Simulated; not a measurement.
Molecular dynamics of CuH$_{6}$BrN$_{2}$

Input:

```yaml
crystal:
  lattice:
    - [3.301, -6.4395, 0.0]
    - [3.301, 6.4395, 0.0]
    - [-2.468619, 0.0, 5.315754]
  atoms:
    - { symbol: Cu, position: [-0.01300665, -0.03007967, 0.02437346] }
    - { symbol: Cu, position: [-0.00544057, 0.01533029, 0.49819002] }
    - { symbol: H, position: [0.42150858, 0.31148475, 0.24533647] }
    - { symbol: H, position: [0.89171834, 0.59043928, 0.192456] }
    - { symbol: H, position: [0.58121637, 0.7373989, 0.80630681] }
    - { symbol: H, position: [0.26947262, 0.43232796, 0.92688244] }
    - { symbol: H, position: [0.37745376, 0.13382351, -0.03774029] }
    - { symbol: H, position: [0.90835966, 0.59031537, 0.45013597] }
    - { symbol: H, position: [0.61438658, 0.86087893, 1.0646185] }
    - { symbol: H, position: [0.19534423, 0.44021053, 0.61575542] }
    - { symbol: H, position: [0.4479325, 1.03288595, 0.26497077] }
    - { symbol: H, position: [0.17258134, 0.89279659, 0.3374847] }
    - { symbol: H, position: [0.72090081, 0.04872903, 0.85917863] }
    - { symbol: H, position: [0.99723055, 0.33417143, 0.72087014] }
    - { symbol: Br, position: [0.39341035, 0.66770167, 0.25693795] }
    - { symbol: Br, position: [0.60342042, 0.32701032, 0.69571568] }
    - { symbol: "N", position: [0.31534556, 0.11557801, 0.14590916] }
    - { symbol: "N", position: [0.94829284, 0.7330475, 0.34973756] }
    - { symbol: "N", position: [0.684051, 0.89919361, 0.92282853] }
    - { symbol: "N", position: [0.11103772, 0.32008204, 0.71713697] }
basis:
  ecutwfc: 420.0
kpoints:
  mp_grid: { grid: [2, 2, 2] }
hamiltonian:
  xc: pbesol
scf:
  occupations: { method: fermi_dirac, width: 0.05 }
  lower_state_search: "off"
md:
  timestep: 0.5
  n_steps: 160
  ensemble: nve
  temperature: 1170.0
  initial_velocities: maxwell_boltzmann
  seed: 656823
```

Launched with:

```bash
$ dft run input.yaml --threads 1 --pin off --max-ram 3072MiB --backend cpu --events-out ev --progress --plain --runs-dir out
```

It goes on from the last frame of an earlier run, with new velocities.

Output, in part (step lines):

```
md step     0: t =     0.00 fs  T =  1170.0 K  F+E_penalty+E_count = -20353.22838096 eV  E_kin = 2.873450 eV  conserved = -20350.35493119 eV  (11 SCF iters)
md step     1: t =     0.50 fs  T =  1250.6 K  F+E_penalty+E_count = -20353.42863561 eV  E_kin = 3.071400 eV  conserved = -20350.35723535 eV  (10 SCF iters)
md step     2: t =     1.00 fs  T =  1445.6 K  F+E_penalty+E_count = -20353.91385975 eV  E_kin = 3.550263 eV  conserved = -20350.36359679 eV  (11 SCF iters)
md step     3: t =     1.50 fs  T =  1714.8 K  F+E_penalty+E_count = -20354.58353637 eV  E_kin = 4.211477 eV  conserved = -20350.37205969 eV  (11 SCF iters)
md step     4: t =     2.00 fs  T =  2004.3 K  F+E_penalty+E_count = -20355.30113370 eV  E_kin = 4.922495 eV  conserved = -20350.37863820 eV  (11 SCF iters)
md step     5: t =     2.50 fs  T =  2269.7 K  F+E_penalty+E_count = -20355.95561745 eV  E_kin = 5.574266 eV  conserved = -20350.38135158 eV  (7 SCF iters)
md step     6: t =     3.00 fs  T =  2487.0 K  F+E_penalty+E_count = -20356.49264823 eV  E_kin = 6.108029 eV  conserved = -20350.38461886 eV  (6 SCF iters)
md step     7: t =     3.50 fs  T =  2633.7 K  F+E_penalty+E_count = -20356.86145415 eV  E_kin = 6.468222 eV  conserved = -20350.39323235 eV  (7 SCF iters)
[... lines left out ...]
md step   160: t =    80.00 fs  T =  1559.1 K  F+E_penalty+E_count = -20354.17493123 eV  E_kin = 3.829118 eV  conserved = -20350.34581362 eV  (11 SCF iters)
```

The steps, from the saved trajectory:

| time (fs) | T (K) | potential energy less start (eV) | conserved less start (meV/atom) |
| --- | --- | --- | --- |
| 0.0 | 1170 | 0.000 | 0.00 |
| 2.5 | 2270 | -2.727 | -1.32 |
| 5.0 | 2175 | -2.519 | -2.51 |
| 7.5 | 2427 | -3.142 | -2.74 |
| 10.0 | 1725 | -1.387 | -1.17 |
| 12.5 | 1303 | -0.352 | -1.25 |
| 15.0 | 1779 | -1.508 | -0.62 |
| 17.5 | 2499 | -3.319 | -2.79 |
| 20.0 | 2131 | -2.411 | -2.48 |
| 22.5 | 1901 | -1.801 | -0.36 |
| 25.0 | 1601 | -1.084 | -1.29 |
| 27.5 | 1283 | -0.284 | -0.39 |
| 30.0 | 1859 | -1.708 | -0.75 |
| 32.5 | 2449 | -3.166 | -1.30 |
| 35.0 | 2410 | -3.061 | -0.83 |
| 37.5 | 2224 | -2.614 | -1.23 |
| 40.0 | 1636 | -1.154 | -0.52 |
| 42.5 | 1785 | -1.522 | -0.53 |
| 45.0 | 2265 | -2.733 | -2.15 |
| 47.5 | 2359 | -2.945 | -1.28 |
| 50.0 | 2361 | -2.947 | -1.07 |
| 52.5 | 1504 | -0.829 | -0.40 |
| 55.0 | 1741 | -1.418 | -0.82 |
| 57.5 | 1688 | -1.292 | -1.03 |
| 60.0 | 2142 | -2.440 | -2.61 |
| 62.5 | 2000 | -2.070 | -1.53 |
| 65.0 | 1581 | -1.012 | -0.09 |
| 67.5 | 2099 | -2.314 | -1.66 |
| 70.0 | 1827 | -1.626 | -0.65 |
| 72.5 | 2276 | -2.753 | -1.77 |
| 75.0 | 1586 | -1.006 | 0.81 |
| 77.5 | 2469 | -3.224 | -1.67 |
| 80.0 | 1559 | -0.947 | 0.46 |

The run went to its last step. The conserved energy stayed within 3.9 meV per atom of its start (net change 0.46 meV per atom), so there is no drift, though single steps change it by up to 78 meV in the whole system, a sign of fast motions only just resolved. The system heated up, since it started high on the potential surface and ran downhill. A run of 0.08 ps of so small a system gives no equilibrium averages. Limits of this set-up: coarse k mesh.

Mean squared displacements from the first frame to the last, about the centre of mass: Cu 0.14 Å², H 2.06 Å², Br 0.07 Å², N 0.62 Å².

Last frame:

```xyz
20
Lattice="3.3010 -6.4395 0.0000 3.3010 6.4395 0.0000 -2.4686 0.0000 5.3158" Properties=species:S:1:pos:R:3
Cu -0.144 0.268 0.324
Cu -1.304 -0.130 2.543
H 2.124 -0.616 0.036
H 4.817 -1.603 1.244
H 2.100 0.147 4.700
H -0.555 1.832 3.677
H 1.225 -1.788 0.786
H 3.744 -1.960 2.477
H 2.339 2.103 4.827
H -0.132 2.370 2.118
H 5.255 6.137 1.751
H 2.108 3.441 2.537
H -0.497 -5.344 3.522
H 1.699 -4.255 2.601
Br 3.048 1.893 1.391
Br 1.327 -2.018 3.890
N 1.363 -0.886 0.572
N 4.642 -1.888 2.224
N 2.708 1.105 4.435
N -0.818 1.723 2.765
```

Run time: 11 min on 1 thread of Arm Neoverse V2, on a shared host, peak memory 0.55 GiB.
